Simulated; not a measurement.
# K2H4Pt: structure types compared

Which of 2 starting structures gives the lowest energy for K2H4Pt? Each is relaxed alike.

Program: an electronic-structure code. Level of theory: DFT PBEsol, scalar-relativistic, plane waves, PAW. These are calculated values, not measurements.

### 1 The structure to begin with

Symmetry: P4_2/mnm, No. 136, tetragonal system. Conventional cell: a = 5.582 Å, b = 5.582 Å, c = 8.085 Å, α = 90.00°, β = 90.00°, γ = 90.00°. Around K (site symmetry -4) lie 8 H at 2.83 to 2.85 Å. Around H (site symmetry m2m) lie 1 Pt at 1.59 Å. H (site symmetry 2mm) is surrounded by 1 Pt at 1.58 Å. Pt (site symmetry mmm) is surrounded by 4 H at 1.58 to 1.59 Å.

As a file:

```
CELL_PARAMETERS angstrom
5.58200 0.00000 0.00000
0.00000 5.58200 0.00000
0.00000 0.00000 8.08500
ATOMIC_POSITIONS crystal
K 0.00000 0.50000 0.25000
K 0.00000 0.50000 0.75000
K 0.50000 0.00000 0.25000
K 0.50000 0.00000 0.75000
H 0.20100 0.20100 0.00000
H 0.29900 0.70100 0.50000
H 0.79900 0.79900 0.00000
H 0.70100 0.29900 0.50000
H 0.00000 0.00000 0.19500
H 0.50000 0.50000 0.69500
H 0.50000 0.50000 0.30500
H 0.00000 0.00000 0.80500
Pt 0.00000 0.00000 0.00000
Pt 0.50000 0.50000 0.50000
```

This is candidate A: structure reported for this formula (P4_2/mnm, No. 136).

### 2 Quick check of gap, pressure and forces (candidate A)

input.yaml reads:

```yaml
crystal:
  lattice:
    - [5.582, 0.0, 0.0]
    - [0.0, 5.582, 0.0]
    - [0.0, 0.0, 8.085]
  atoms:
    - { symbol: K, position: [0.0, 0.5, 0.25] }
    - { symbol: K, position: [0.0, 0.5, 0.75] }
    - { symbol: K, position: [0.5, 0.0, 0.25] }
    - { symbol: K, position: [0.5, 0.0, 0.75] }
    - { symbol: H, position: [0.201, 0.201, 0.0] }
    - { symbol: H, position: [0.299, 0.701, 0.5] }
    - { symbol: H, position: [0.799, 0.799, 0.0] }
    - { symbol: H, position: [0.701, 0.299, 0.5] }
    - { symbol: H, position: [0.0, 0.0, 0.195] }
    - { symbol: H, position: [0.5, 0.5, 0.695] }
    - { symbol: H, position: [0.5, 0.5, 0.305] }
    - { symbol: H, position: [0.0, 0.0, 0.805] }
    - { symbol: Pt, position: [0.0, 0.0, 0.0] }
    - { symbol: Pt, position: [0.5, 0.5, 0.5] }
basis:
  ecutwfc: 420
kpoints:
  mp_grid: { grid: [4, 4, 2] }
hamiltonian:
  xc: pbesol
scf:
  occupations: { method: gaussian, width: 0.1 }
  lower_state_search: "off"
output:
  forces: true
  stress: true
  eigenvalues: true
```

The run is started by

```bash
$ dft run input.yaml --threads 1 --pin off --max-ram 2560MiB --backend cpu --events-out ev --progress --plain --runs-dir out
```

Log:

```text
[... 36 lines left out ...]
SCF 1 converged in 7 iterations: F = -30962.196839 eV  dr2 = 1.91e-8
SCF converged after 7 iterations
Free energy (F): -30962.196839 eV
Harris-Foulkes:  -30962.196839 eV  (|F-HF|=4.22e-8)
Internal energy: -30962.196839 eV  (E = F + TS)
E sigma→0 (E₀):  -30962.196839 eV
Fermi energy:    4.195277 eV
--- Per-component energies (eV) ---
  E_band       = -1344.210971
  E_kinetic    = 2409.362758
  E_local      = -9304.814067  (includes V_loc(G=0)·N_el)
  E_nonlocal   = 467.517640
  E_hartree    = 3573.409268
  E_xc         = -1129.295059
  E_vxc        = -1356.637596  (∫ρ·V_xc dr)
  E_paw        = -21684.057282  (= ΣΔE_a)
  E_vpaw       = -706.448967  (= ΣTr[D̂ρ^β])
  E_aug_tail   = -0.009387  (compensation charges beyond the density's cutoff)
  E_ewald      = -5295.316214
  E_core_change = 1.005503  (= ΣΔE_core)
  E_smearing   = -0.000000  (= −TS)
  E_closure    = -0.000000  (closes the sum)
  Σ components = -30962.196839   (vs F -30962.196839, Δ=0.00e0)
--- Forces (eV/Å), atoms counted from 1 ---
  atom   1  K      0.00000000    -0.00000000    -0.00000000
  atom   2  K      0.00000000     0.00000000     0.00000000
  atom   3  K      0.00000000    -0.00000000     0.00000000
  atom   4  K      0.00000000     0.00000000    -0.00000000
  atom   5  H      0.84473032     0.84473032     0.00000000
  atom   6  H     -0.84473032     0.84473032     0.00000000
  atom   7  H     -0.84473032    -0.84473032     0.00000000
  atom   8  H      0.84473032    -0.84473032     0.00000000
  atom   9  H      0.00000000     0.00000000     1.40072009
  atom  10  H      0.00000000     0.00000000     1.40072009
  atom  11  H      0.00000000    -0.00000000    -1.40072009
  atom  12  H      0.00000000     0.00000000    -1.40072009
  atom  13  Pt     0.00000000    -0.00000000     0.00000000
  atom  14  Pt     0.00000000     0.00000000     0.00000000
  max |Σ_I F_I| component: 3.33e-16 eV/Å
--- Stress (GPa, compression-positive) ---
        1.982571       0.000000       0.000000
        0.000000       1.982571       0.000000
        0.000000       0.000000       5.230276
  P = ⅓ Tr σ = 3.0651 GPa (30.651 kbar)
--- Band table (eV; the first three rows and the last of 12) ---
  k-point 0: bands = ["-93.4426", "-93.4426", "-47.8711", "-47.8711", "-47.8617", "-47.8617", "-47.2775", "-47.2775", "-25.7294", "-25.7183", "-25.7014", "-25.6915", "-9.4608", "-9.3997", "-9.3997", "-9.3747", "-9.3747", "-9.3697", "-9.2504", "-9.2118", "-9.2118", "-9.2088", "-9.1984", "-9.1984", "-2.6891", "-2.2349", "-1.9646", "-1.8973", "1.2480", "1.7320", "1.7320", "1.8416", "1.9511", "1.9511", "2.0294", "2.1707", "2.1725", "2.1725", "2.1967", "2.4645", "6.3782", "7.2208", "7.2208", "7.7868", "8.5122", "9.0193", "9.1792", "9.4500", "10.5625"]
  k-point 1: bands = ["-93.4426", "-93.4426", "-47.8711", "-47.8711", "-47.8617", "-47.8617", "-47.2775", "-47.2775", "-25.7239", "-25.7239", "-25.6964", "-25.6964", "-9.3909", "-9.3909", "-9.3835", "-9.3835", "-9.3577", "-9.3577", "-9.2902", "-9.2902", "-9.2054", "-9.2054", "-9.2048", "-9.2048", "-2.4612", "-2.4612", "-1.9337", "-1.9337", "1.4308", "1.4308", "1.7317", "1.7317", "1.9529", "1.9529", "2.1035", "2.1035", "2.1723", "2.1723", "2.4194", "2.4194", "7.2303", "7.2303", "7.3458", "7.3458", "9.0896", "9.0896", "9.3326", "9.3326", "9.9114"]
  k-point 2: bands = ["-93.4426", "-93.4426", "-47.8711", "-47.8711", "-47.8618", "-47.8618", "-47.2775", "-47.2775", "-25.7252", "-25.7143", "-25.7053", "-25.6954", "-9.4462", "-9.3849", "-9.3819", "-9.3705", "-9.3544", "-9.3492", "-9.2552", "-9.2449", "-9.2398", "-9.2304", "-9.2245", "-9.2151", "-2.5582", "-2.2329", "-1.9481", "-1.8979", "1.3934", "1.7138", "1.7539", "1.7635", "1.7887", "1.8775", "2.1178", "2.1570", "2.1726", "2.1728", "2.3527", "2.4781", "6.3605", "6.5650", "7.1620", "8.3496", "8.9601", "9.0358", "9.5947", "9.6438", "9.7515"]
  k-point 11: bands = ["-93.4426", "-93.4426", "-47.8711", "-47.8711", "-47.8618", "-47.8618", "-47.2775", "-47.2775", "-25.7098", "-25.7098", "-25.7097", "-25.7097", "-9.4587", "-9.4587", "-9.4300", "-9.4300", "-9.3208", "-9.3208", "-9.3136", "-9.3136", "-9.1863", "-9.1863", "-9.1819", "-9.1819", "-2.2046", "-2.2046", "-1.8999", "-1.8999", "1.5749", "1.5749", "1.6544", "1.6544", "1.9675", "1.9675", "2.1691", "2.1691", "2.1945", "2.1945", "2.5207", "2.5207", "5.8699", "5.8699", "7.1472", "7.1472", "8.7254", "8.7254", "9.3637", "9.3637", "9.5000"]
```

Run time: 11 s. Hardware: 1 thread of Arm Neoverse V1, shared host; peak memory 0.49 GiB.

From the probe: pressure 3.1 GPa, largest force 1.40 eV/Å, gap on this mesh 3.35 eV. With stress or forces this large, a rough relaxation on a coarse mesh goes ahead of the careful one.

(Part 1 of 4 ends here.)
